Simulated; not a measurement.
**TiAl (P-6m2): band structure in Python**

Wanted for TiAl (P-6m2): a band structure.

Program: the Python package of the program. Level of theory: DFT r2SCAN, plane waves, PAW. These are calculated values, not measurements.

## 1. The system

It takes space group P-6m2 (No. 187, hexagonal). The conventional cell has a = 2.867 Å, b = 2.867 Å, c = 4.678 Å, α = 90.00°, β = 90.00°, γ = 120.00°. Around Ti (site symmetry -6m2) lie 6 Al at 2.87 Å and 6 Ti at 2.87 Å. Al (site symmetry -6m2) has 6 Ti at 2.87 Å and 6 Al at 2.87 Å as nearest neighbours.

The script holds or builds the structure itself.

## 2. Script

The input, tial.py:

```python
"""Bands of TiAl along a path through the zone."""

import sys
import warnings

import dft as az
import matplotlib.pyplot as plt
import numpy as np


def main() -> None:
    warnings.simplefilter("ignore", az.DeckWarning)

    vectors = np.array([
        [2.86726223, 0.0, 0.0],
        [-1.43363112, 2.48312193, 0.0],
        [0.0, 0.0, 4.678083],
    ])
    cell = (
        az.Lattice.of(vectors)
        .atom("Ti", (0.0, 0.0, 0.0))
        .atom("Al", (1 / 3, 2 / 3, 0.5))
    )

    # vertices of the path, as fractions of the reciprocal vectors
    path = [
        ("G", (0.0, 0.0, 0.0)),
        ("M", (0.5, 0.0, 0.0)),
        ("K", (0.33333, 0.33333, 0.0)),
        ("G", (0.0, 0.0, 0.0)),
        ("A", (0.0, 0.0, 0.5)),
    ]
    base = (
        cell.calculation()
        .functional(az.Functional.R2SCAN)
        .pseudopotentials("paw")
        .kpoints(9, 9, 5, center="gamma")
        .occupations("fermi_dirac", width=0.1)
        .band_structure([point for _, point in path], intervals=10)
        .scf(extra_bands=10)
        .potential()
        .forces()
    )
    try:
        outcome = base.run(threads=1, backend="cpu")
    except az.NonConvergedError as error:
        sys.exit(f"no convergence: {error}")
    except az.RefusalError as error:
        sys.exit(f"input refused: {error}")
    data = outcome.report

    print("%-22s %14.5f eV" % ("F = E - TS", data["free_energy_ev"]))
    print("%-22s %14.5f eV" % ("E", data["internal_energy_ev"]))
    print("%-22s %14.5f eV" % ("Harris-Foulkes", data["harris_foulkes_ev"]))
    print("%-22s %14.5f eV" % ("Fermi level", data["fermi_energy_ev"]))

    v = outcome.potential()
    line = v.v_es_ev.mean(axis=(0, 1))
    print("planar mean of the electrostatic potential along the third grid axis (eV):")
    print(np.round(line[:: max(len(line) // 12, 1)], 3))

    if outcome.unlabelled_reasons:
        print("not a label:", outcome.unlabelled_reasons)
    else:
        print(outcome.training_frame().splitlines()[0], "atoms in the frame")

    bands = outcome.band_structure()
    fermi = bands.fermi_energy_ev
    print(f"zero of the bands: {fermi:.3f} eV, the Fermi level found on the SCF mesh")
    reciprocal = 2 * np.pi * np.linalg.inv(outcome.lattice.cell_ang).T
    steps = np.linalg.norm(np.diff(bands.kpoints_frac @ reciprocal, axis=0), axis=1)
    distance = np.concatenate([[0], np.cumsum(steps)])
    fig, ax = plt.subplots(figsize=(5, 4))
    for channel, colour in zip(bands.channels, ("C0", "C3")):
        ax.plot(distance, channel.eigenvalues_ev - fermi, colour, lw=1)
    ax.set_xticks(distance[::10], [label for label, _ in path])
    ax.set(ylim=(-6, 6), ylabel="E - E_F (eV)", xlim=(0, distance[-1]))
    ax.grid(axis="x")
    fig.savefig("bands.png", dpi=100)
    first = bands.channels[0].eigenvalues_ev - fermi
    near = np.argsort(np.abs(first.mean(axis=0)))[:4]
    for band in sorted(near):
        print(f"band {band + 1}: {first[:, band].min():.3f} to {first[:, band].max():.3f} eV")


if __name__ == "__main__":
    main()
```

## 3. The input behind the calls

The engine receives this input:

```yaml
crystal:
  lattice:
    - [2.86726223, 0.0, 0.0]
    - [-1.43363112, 2.48312193, 0.0]
    - [0.0, 0.0, 4.678083]
  atoms:
    - { symbol: Ti, position: [0.0, 0.0, 0.0] }
    - { symbol: Al, position: [0.3333333333333333, 0.6666666666666666, 0.5] }
kpoints:
  mp_grid:
    grid: [9, 9, 5]
    shift: [0.0, 0.0, 0.0]
  band_path:
    path:
      - [0.0, 0.0, 0.0]
      - [0.5, 0.0, 0.0]
      - [0.33333, 0.33333, 0.0]
      - [0.0, 0.0, 0.0]
      - [0.0, 0.0, 0.5]
    npoints: 10
hamiltonian:
  xc: r2scan
  pseudopotentials:
    kind: paw
scf:
  n_extra_bands: 10
  occupations:
    method: fermi_dirac
    width: 0.1
output:
  write_potential: true
  forces: true
```

## 4. Running it

The run is started by

```
$ python tial.py
```

What it wrote:

```text
F = E - TS                -3045.36404 eV
E                         -3045.29253 eV
Harris-Foulkes            -3045.36404 eV
Fermi level                  10.47602 eV
planar mean of the electrostatic potential along the third grid axis (eV):
[-2.653 -0.013  6.809 10.473  8.101  4.368  3.674  4.368  8.101 10.473
  6.809 -0.013]
2 atoms in the frame
zero of the bands: 10.476 eV, the Fermi level found on the SCF mesh
band 6: -5.699 to -1.175 eV
band 7: -2.147 to -0.476 eV
band 8: -1.039 to 1.418 eV
band 9: 0.059 to 2.590 eV
```

Run time: 6.8 s. Hardware: 1 thread of Arm Neoverse V2, shared host; peak memory 0.49 GiB.

Lines on the test bed's own set-up are left out of the output.

## 5. What the engine kept of the run

From the engine's report, whether the script printed it or not:

| item | value |
| --- | --- |
| SCF cycles in all | 7 |
| k-points solved | 36 |
| plane waves | 833 |
| bands | 18 |
| valence electrons | 15 |
| free energy (eV) | -3045.36404 |
| Fermi level (eV) | 10.476 |

## 6. Band structure

The run's results hold a band table, bands.tsv.

bands.tsv at the labelled points (eV, zero at the Fermi level; the bands nearest the Fermi level):

```
point  band 4  band 5  band 6  band 7  band 8  band 9  band 10  band 11
    Γ  -33.74   -9.52   -2.47   -2.15    1.40    1.40     3.03     3.03
    M  -33.87   -3.98   -3.05   -1.58   -1.04    2.33     4.17     4.23
    K  -34.07   -2.17   -1.91   -1.83   -0.50    0.06     2.02     3.04
    Γ  -33.74   -9.52   -2.47   -2.15    1.40    1.40     3.03     3.03
    A  -33.74   -8.59   -5.70   -0.48    1.42    1.42     2.95     2.95
```

## 7. Summary of results

| quantity | value |
| --- | --- |
| free energy | -3045.3640 eV (-1522.6820 eV/atom) |
| largest force | 0.000 eV/Å |
| bands on the path | cross the Fermi level |

What this shows: Bands cross the Fermi level along the path, so it is a metal at this level. All forces vanish by symmetry. The run is spin-unpolarised. For a metal this k-point mesh is coarse: on a finer one energies can move by several to tens of meV an atom and pressures by half a GPa or more, differences at one mesh by less. An absolute Fermi energy rests on an arbitrary zero of the periodic potential and has no direct meaning. This cell is a computed structure, which may not be the phase found in nature. Gaps and levels are Kohn-Sham values on a finite set of k-points.
